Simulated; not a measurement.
# GaP− (quartet): PBE, r2SCAN, PBE0, B3LYP, wB97M-V, B2PLYP over vertical spin and charge gaps, aug-cc-pVTZ

Aim: run GaP− (quartet) with these functionals over vertical spin and charge gaps, and hold them against the top wave-function level at the same points.

Program: an electronic-structure code, Gaussian basis. Level of theory: aug-cc-pVTZ, all electrons in the functionals, frozen cores in the correlation of double hybrids and RPA. These are calculated values, not measurements.

To be run: PBE, r2SCAN, PBE0, B3LYP, wB97M-V, B2PLYP, at charge -1, quartet; charge -1, doublet; charge -1, sextet; charge 0, triplet; charge 0, quintet.

11 further runs of the same task are left out: 6 for a known fault of the program, 5 set aside as unsound or not needed. Runs told in other sessions of the task aren't counted.

## 1. The geometry

The geometry is a PBE0/def2-TZVPD stationary point (not a proven minimum). No spin-orbit coupling is included. The filled d shell of Ga may be among the frozen orbitals whatever the setting's name suggests.

2 atoms, charge -1, spin multiplicity 4.

Atoms are counted from 1 here; the program's logs count them from 0.

Bond lengths: P1–Ga2 2.354 Å.

Geometry (Å):

```xyz
2
GaP
P     0.0000    0.0000    0.0000
Ga    0.0000    0.0000    2.3541
```

No dispersion term is added; wB97M-V holds VV10 nonlocal correlation. B3LYP takes the VWN-RPA correlation.

The geometry shown and the zero of energy belong to the point charge -1, quartet. The yardstick, UCCSD(T), and other wave-function levels (R restricted, U unrestricted, valence and pair active spaces) come from earlier runs.

## 2. PBE, charge -1, quartet

in.yaml

```yaml
crystal:
  periodic: [false, false, false]
  atoms:
    - {symbol: P, position_ang: [0.000000, 0.000000, 0.000000]}
    - {symbol: Ga, position_ang: [0.000000, 0.000000, 2.354100]}
basis:
  gaussian: {orbitals: aug-cc-pVTZ}
total_charge: -1
magnetization: {spin_polarized: true, initial_magnetization: 3}
hamiltonian: {xc: {name: PBE}}
output: {orbitals: {seedname: orbitals}}
```

On the command line:

```sh
dft run in.yaml --threads 2 --pin off --events-out ev --progress --plain --max-ram 24576MiB --backend cuda --devices 0, --max-vram 18GiB
```

Standard output, cut to the lines that bear on the results:

```text
Functional definition: PBE
  name "PBE"
  cite "Perdew, Burke & Ernzerhof, Phys. Rev. Lett. 77, 3865 (1996) doi:10.1103/PhysRevLett.77.3865"
  parent pbe
[...]
768 factors; their error is unknown
[...]
mean field -61654.32520978 eV, -2265.7546606567 hartree, gradient 1.0e-5 eV, S^2 3.757111; 12 other end points of the search recorded, 0 dependent functions left out
reference -61654.32524744 eV, -2265.7546620408 hartree; 25, 22 occupied and 84, 87 virtual orbitals, 768 factors
Total energy: -61654.32524744 eV, -2265.7546620408 hartree
```

Run time: 14 s. Hardware: 1 × H100 (card shared with other runs) with 2 threads of AMD EPYC 7R13, shared host; peak host memory 0.77 GiB.

From the report: ⟨S²⟩ of the determinant 3.757 (pure quartet: 3.75).

## 3. PBE, charge -1, doublet

Changes to in.yaml since step 2:

```diff
@@ -8,3 +8,3 @@
 total_charge: -1
-magnetization: {spin_polarized: true, initial_magnetization: 3}
+magnetization: {spin_polarized: true, initial_magnetization: 1}
 hamiltonian: {xc: {name: PBE}}
```

Same command.

Standard output, cut to the lines that bear on the results:

```text
Functional definition: PBE
  name "PBE"
  cite "Perdew, Burke & Ernzerhof, Phys. Rev. Lett. 77, 3865 (1996) doi:10.1103/PhysRevLett.77.3865"
  parent pbe
[...]
768 factors; their error is unknown
[...]
mean field -61655.94292302 eV, -2265.8141105219 hartree, gradient 3.6e-6 eV, S^2 0.757434; 12 other end points of the search recorded, 0 dependent functions left out
reference -61655.94295901 eV, -2265.8141118446 hartree; 24, 23 occupied and 85, 86 virtual orbitals, 768 factors
Total energy: -61655.94295901 eV, -2265.8141118446 hartree
```

Run time: 30 s. Hardware: 1 × H100 (card shared with other runs) with 2 threads of AMD EPYC 7R13, shared host; peak host memory 0.78 GiB.

From the report: ⟨S²⟩ of the determinant 0.757 (pure doublet: 0.75).

From charge -1, quartet: -37.3 kcal/mol.

## 4. PBE, charge -1, sextet

Changes to in.yaml since step 3:

```diff
@@ -8,3 +8,3 @@
 total_charge: -1
-magnetization: {spin_polarized: true, initial_magnetization: 1}
+magnetization: {spin_polarized: true, initial_magnetization: 5}
 hamiltonian: {xc: {name: PBE}}
```

The command is unchanged.

Standard output, cut to the lines that bear on the results:

```text
Functional definition: PBE
  name "PBE"
  cite "Perdew, Burke & Ernzerhof, Phys. Rev. Lett. 77, 3865 (1996) doi:10.1103/PhysRevLett.77.3865"
  parent pbe
[...]
768 factors; their error is unknown
[...]
mean field -61652.27939218 eV, -2265.6794782467 hartree, gradient 6.0e-6 eV, S^2 8.753570; 9 other end points of the search recorded, 0 dependent functions left out
reference -61652.27943033 eV, -2265.6794796486 hartree; 26, 21 occupied and 83, 88 virtual orbitals, 768 factors
Total energy: -61652.27943033 eV, -2265.6794796486 hartree
```

Run time: 12 s. Hardware: 1 × H100 (card shared with other runs) with 2 threads of AMD EPYC 7R13, shared host; peak host memory 0.78 GiB.

From the report: ⟨S²⟩ of the determinant 8.754 (pure sextet: 8.75).

From charge -1, quartet: +47.2 kcal/mol.

## 5. PBE, charge 0, triplet

Changes to in.yaml since step 4:

```diff
@@ -7,4 +7,3 @@
   gaussian: {orbitals: aug-cc-pVTZ}
-total_charge: -1
-magnetization: {spin_polarized: true, initial_magnetization: 5}
+magnetization: {spin_polarized: true, initial_magnetization: 2}
 hamiltonian: {xc: {name: PBE}}
```

Launched as before.

Standard output, cut to the lines that bear on the results:

```text
Functional definition: PBE
  name "PBE"
  cite "Perdew, Burke & Ernzerhof, Phys. Rev. Lett. 77, 3865 (1996) doi:10.1103/PhysRevLett.77.3865"
  parent pbe
[...]
768 factors; their error is unknown
[...]
mean field -61653.96276914 eV, -2265.7413412091 hartree, gradient 5.8e-6 eV, S^2 2.014705; 13 other end points of the search recorded, 0 dependent functions left out
reference -61653.96281571 eV, -2265.7413429204 hartree; 24, 22 occupied and 85, 87 virtual orbitals, 768 factors
Total energy: -61653.96281571 eV, -2265.7413429204 hartree
```

Wall time 4.7 s (1 × H100 (card shared with other runs) with 2 threads of AMD EPYC 7R13, shared host); peak host memory 0.78 GiB.

From the report: ⟨S²⟩ of the determinant 2.015 (pure triplet: 2.00).

From charge -1, quartet: +8.4 kcal/mol.

## 6. PBE, charge 0, quintet

Changes to in.yaml since step 5:

```diff
@@ -7,3 +7,3 @@
   gaussian: {orbitals: aug-cc-pVTZ}
-magnetization: {spin_polarized: true, initial_magnetization: 2}
+magnetization: {spin_polarized: true, initial_magnetization: 4}
 hamiltonian: {xc: {name: PBE}}
```

Same command.

Standard output, cut to the lines that bear on the results:

```text
Functional definition: PBE
  name "PBE"
  cite "Perdew, Burke & Ernzerhof, Phys. Rev. Lett. 77, 3865 (1996) doi:10.1103/PhysRevLett.77.3865"
  parent pbe
[...]
768 factors; their error is unknown
[...]
mean field -61651.85985699 eV, -2265.6640606130 hartree, gradient 1.7e-5 eV, S^2 6.003960; 1 other end points of the search recorded, 0 dependent functions left out
reference -61651.85991584 eV, -2265.6640627757 hartree; 25, 21 occupied and 84, 88 virtual orbitals, 768 factors
Total energy: -61651.85991584 eV, -2265.6640627757 hartree
```

It took 2.6 s on 1 × H100 (card shared with other runs) with 2 threads of AMD EPYC 7R13, shared host; peak host memory 0.76 GiB.

From the report: ⟨S²⟩ of the determinant 6.004 (pure quintet: 6.00).

From charge -1, quartet: +56.9 kcal/mol.

## 7. r2SCAN, charge -1, quartet

in.yaml

```yaml
crystal:
  periodic: [false, false, false]
  atoms:
    - {symbol: P, position_ang: [0.000000, 0.000000, 0.000000]}
    - {symbol: Ga, position_ang: [0.000000, 0.000000, 2.354100]}
basis:
  gaussian: {orbitals: aug-cc-pVTZ}
total_charge: -1
magnetization: {spin_polarized: true, initial_magnetization: 3}
hamiltonian: {xc: {name: r2SCAN}}
```

Same command.

Standard output, cut to the lines that bear on the results:

```text
Functional definition: r2SCAN
  name "r2SCAN"
  cite "Furness, Kaplan, Ning, Perdew & Sun, J. Phys. Chem. Lett. 11, 8208 (2020) doi:10.1021/acs.jpclett.0c02405"
  cite "Furness, Kaplan, Ning, Perdew & Sun, J. Phys. Chem. Lett. 11, 9248 (2020) doi:10.1021/acs.jpclett.0c03077"
  parent r2scan
[...]
768 factors; their error is unknown
[...]
mean field -61665.43650603 eV, -2266.1629932625 hartree, gradient 6.3e-6 eV, S^2 3.769541; 12 other end points of the search recorded, 0 dependent functions left out
reference -61665.43656338 eV, -2266.1629953699 hartree; 25, 22 occupied and 84, 87 virtual orbitals, 768 factors
Total energy: -61665.43656338 eV, -2266.1629953699 hartree
```

Run time: 11 s. Hardware: 1 × H100 (card shared with other runs) with 2 threads of AMD EPYC 7R13, shared host; peak host memory 0.81 GiB.

From the report: ⟨S²⟩ of the determinant 3.770 (pure quartet: 3.75).

## 8. r2SCAN, charge -1, doublet

Changes to in.yaml since step 7:

```diff
@@ -8,3 +8,3 @@
 total_charge: -1
-magnetization: {spin_polarized: true, initial_magnetization: 3}
+magnetization: {spin_polarized: true, initial_magnetization: 1}
 hamiltonian: {xc: {name: r2SCAN}}
```

The command is unchanged.

Standard output, cut to the lines that bear on the results:

```text
Functional definition: r2SCAN
  name "r2SCAN"
  cite "Furness, Kaplan, Ning, Perdew & Sun, J. Phys. Chem. Lett. 11, 8208 (2020) doi:10.1021/acs.jpclett.0c02405"
  cite "Furness, Kaplan, Ning, Perdew & Sun, J. Phys. Chem. Lett. 11, 9248 (2020) doi:10.1021/acs.jpclett.0c03077"
  parent r2scan
[...]
768 factors; their error is unknown
[...]
mean field -61666.99140633 eV, -2266.2201347945 hartree, gradient 1.9e-6 eV, S^2 0.764538; 10 other end points of the search recorded, 0 dependent functions left out
reference -61666.99147124 eV, -2266.2201371801 hartree; 24, 23 occupied and 85, 86 virtual orbitals, 768 factors
Total energy: -61666.99147124 eV, -2266.2201371801 hartree
```

It took 14 s on 1 × H100 (card shared with other runs) with 2 threads of AMD EPYC 7R13, shared host; peak host memory 0.8 GiB.

From the report: ⟨S²⟩ of the determinant 0.765 (pure doublet: 0.75).

From charge -1, quartet: -35.9 kcal/mol.

## 9. r2SCAN, charge -1, sextet

Changes to in.yaml since step 8:

```diff
@@ -8,3 +8,3 @@
 total_charge: -1
-magnetization: {spin_polarized: true, initial_magnetization: 1}
+magnetization: {spin_polarized: true, initial_magnetization: 5}
 hamiltonian: {xc: {name: r2SCAN}}
```

Same command.

Standard output, cut to the lines that bear on the results:

```text
Functional definition: r2SCAN
  name "r2SCAN"
  cite "Furness, Kaplan, Ning, Perdew & Sun, J. Phys. Chem. Lett. 11, 8208 (2020) doi:10.1021/acs.jpclett.0c02405"
  cite "Furness, Kaplan, Ning, Perdew & Sun, J. Phys. Chem. Lett. 11, 9248 (2020) doi:10.1021/acs.jpclett.0c03077"
  parent r2scan
[...]
768 factors; their error is unknown
[...]
mean field -61663.55670652 eV, -2266.0939119049 hartree, gradient 4.1e-5 eV, S^2 8.758794; 4 other end points of the search recorded, 0 dependent functions left out
reference -61663.55675702 eV, -2266.0939137607 hartree; 26, 21 occupied and 83, 88 virtual orbitals, 768 factors
Total energy: -61663.55675702 eV, -2266.0939137607 hartree
```

Run time: 9 s. Hardware: 1 × H100 (card shared with other runs) with 2 threads of AMD EPYC 7R13, shared host; peak host memory 0.8 GiB.

From the report: ⟨S²⟩ of the determinant 8.759 (pure sextet: 8.75).

From charge -1, quartet: +43.3 kcal/mol.

## 10. r2SCAN, charge 0, triplet

Changes to in.yaml since step 9:

```diff
@@ -7,4 +7,3 @@
   gaussian: {orbitals: aug-cc-pVTZ}
-total_charge: -1
-magnetization: {spin_polarized: true, initial_magnetization: 5}
+magnetization: {spin_polarized: true, initial_magnetization: 2}
 hamiltonian: {xc: {name: r2SCAN}}
```

Same command.

Standard output, cut to the lines that bear on the results:

```text
Functional definition: r2SCAN
  name "r2SCAN"
  cite "Furness, Kaplan, Ning, Perdew & Sun, J. Phys. Chem. Lett. 11, 8208 (2020) doi:10.1021/acs.jpclett.0c02405"
  cite "Furness, Kaplan, Ning, Perdew & Sun, J. Phys. Chem. Lett. 11, 9248 (2020) doi:10.1021/acs.jpclett.0c03077"
  parent r2scan
[...]
768 factors; their error is unknown
[...]
mean field -61665.00740552 eV, -2266.1472241098 hartree, gradient 8.8e-6 eV, S^2 2.037579; 10 other end points of the search recorded, 0 dependent functions left out
reference -61665.00743010 eV, -2266.1472250130 hartree; 24, 22 occupied and 85, 87 virtual orbitals, 768 factors
Total energy: -61665.00743010 eV, -2266.1472250130 hartree
```

Run time: 9 s. Hardware: 1 × H100 (card shared with other runs) with 2 threads of AMD EPYC 7R13, shared host; peak host memory 0.81 GiB.

From the report: ⟨S²⟩ of the determinant 2.038 (pure triplet: 2.00).

From charge -1, quartet: +9.9 kcal/mol.

## 11. r2SCAN, charge 0, quintet

Changes to in.yaml since step 10:

```diff
@@ -7,3 +7,3 @@
   gaussian: {orbitals: aug-cc-pVTZ}
-magnetization: {spin_polarized: true, initial_magnetization: 2}
+magnetization: {spin_polarized: true, initial_magnetization: 4}
 hamiltonian: {xc: {name: r2SCAN}}
```

The command is unchanged.

Standard output, cut to the lines that bear on the results:

```text
Functional definition: r2SCAN
  name "r2SCAN"
  cite "Furness, Kaplan, Ning, Perdew & Sun, J. Phys. Chem. Lett. 11, 8208 (2020) doi:10.1021/acs.jpclett.0c02405"
  cite "Furness, Kaplan, Ning, Perdew & Sun, J. Phys. Chem. Lett. 11, 9248 (2020) doi:10.1021/acs.jpclett.0c03077"
  parent r2scan
[...]
768 factors; their error is unknown
[...]
mean field -61663.04885222 eV, -2266.0752486035 hartree, gradient 6.7e-5 eV, S^2 6.009980; 1 other end points of the search recorded, 0 dependent functions left out
reference -61663.04887916 eV, -2266.0752495934 hartree; 25, 21 occupied and 84, 88 virtual orbitals, 768 factors
Total energy: -61663.04887916 eV, -2266.0752495934 hartree
```

Run time: 4.9 s. Hardware: 1 × H100 (card shared with other runs) with 2 threads of AMD EPYC 7R13, shared host; peak host memory 0.78 GiB.

From the report: ⟨S²⟩ of the determinant 6.010 (pure quintet: 6.00).

From charge -1, quartet: +55.1 kcal/mol.

## 12. PBE0, charge -1, quartet

in.yaml

```yaml
crystal:
  periodic: [false, false, false]
  atoms:
    - {symbol: P, position_ang: [0.000000, 0.000000, 0.000000]}
    - {symbol: Ga, position_ang: [0.000000, 0.000000, 2.354100]}
basis:
  gaussian: {orbitals: aug-cc-pVTZ}
total_charge: -1
magnetization: {spin_polarized: true, initial_magnetization: 3}
hamiltonian: {xc: {name: PBE0}}
output: {orbitals: {seedname: orbitals}}
```

Launched as before.

Standard output, cut to the lines that bear on the results:

```text
Functional definition: PBE0
  name "PBE0"
  cite "Adamo & Barone, J. Chem. Phys. 110, 6158 (1999) doi:10.1063/1.478522"
  cite "Perdew, Burke & Ernzerhof, Phys. Rev. Lett. 77, 3865 (1996) doi:10.1103/PhysRevLett.77.3865"
  parent pbe
[...]
835 factors; their error is unknown
[...]
mean field -61656.07154230 eV, -2265.8188371934 hartree, gradient 3.6e-6 eV, S^2 3.761887; 14 other end points of the search recorded, 0 dependent functions left out
reference -61656.07157205 eV, -2265.8188382864 hartree; 25, 22 occupied and 84, 87 virtual orbitals, 835 factors
Total energy: -61656.07157205 eV, -2265.8188382864 hartree
```

Wall time 10 s (1 × H100 (card shared with other runs) with 2 threads of AMD EPYC 7R13, shared host); peak host memory 0.79 GiB.

From the report: ⟨S²⟩ of the determinant 3.762 (pure quartet: 3.75).

The fields below are evaluated on a grid from the run's orbitals.

Frontier orbitals at PBE0/aug-cc-pVTZ (alpha spin), with the share of their density that lies nearest to each atom:

| orbital | energy (eV) | lies on |
| --- | --- | --- |
| HOMO | 1.07 | Ga2 84 %; P1 16 % |
| LUMO | 2.59 | Ga2 71 %; P1 29 % |

ELF in a plane through or near 2 of the atoms.

Values, 10 rows by 14 columns:
```
0.00 0.00 0.01 0.02 0.02 0.01 0.01 0.02 0.27 0.68 0.78 0.72 0.56 0.21
0.00 0.02 0.12 0.22 0.25 0.13 0.03 0.05 0.39 0.80 0.87 0.80 0.65 0.30
0.00 0.07 0.29 0.49 0.59 0.43 0.14 0.12 0.50 0.80 0.88 0.83 0.66 0.26
0.01 0.14 0.53 0.75 0.82 0.70 0.47 0.34 0.28 0.26 0.51 0.78 0.63 0.18
0.02 0.19 0.63 0.79 0.17 0.26 0.60 0.47 0.32 0.65 0.21 0.56 0.56 0.13
0.02 0.20 0.64 0.76 0.53 0.72 0.52 0.47 0.52 0.38 0.30 0.50 0.54 0.12
0.02 0.17 0.60 0.80 0.51 0.31 0.60 0.43 0.19 0.29 0.26 0.68 0.60 0.15
0.01 0.11 0.42 0.65 0.76 0.62 0.29 0.21 0.45 0.59 0.79 0.82 0.65 0.22
0.00 0.05 0.23 0.40 0.48 0.31 0.09 0.09 0.47 0.82 0.88 0.83 0.66 0.28
0.00 0.01 0.04 0.08 0.09 0.04 0.01 0.03 0.31 0.74 0.83 0.77 0.62 0.28
```
The map spans 7.6 Å across and 5.2 Å up, centred on the molecule. Atoms in the plane (x, y in Å): P1 (-1.2, 0.0), Ga2 (1.2, 0.0).

On the surface of density 0.002 e/bohr³ the electrostatic potential runs from -5.11 V near P1 to -3.43 V near Ga2.

The spin density lies nearest to P1 55 %; Ga2 45 %.

(Part 1 of 3 ends here.)
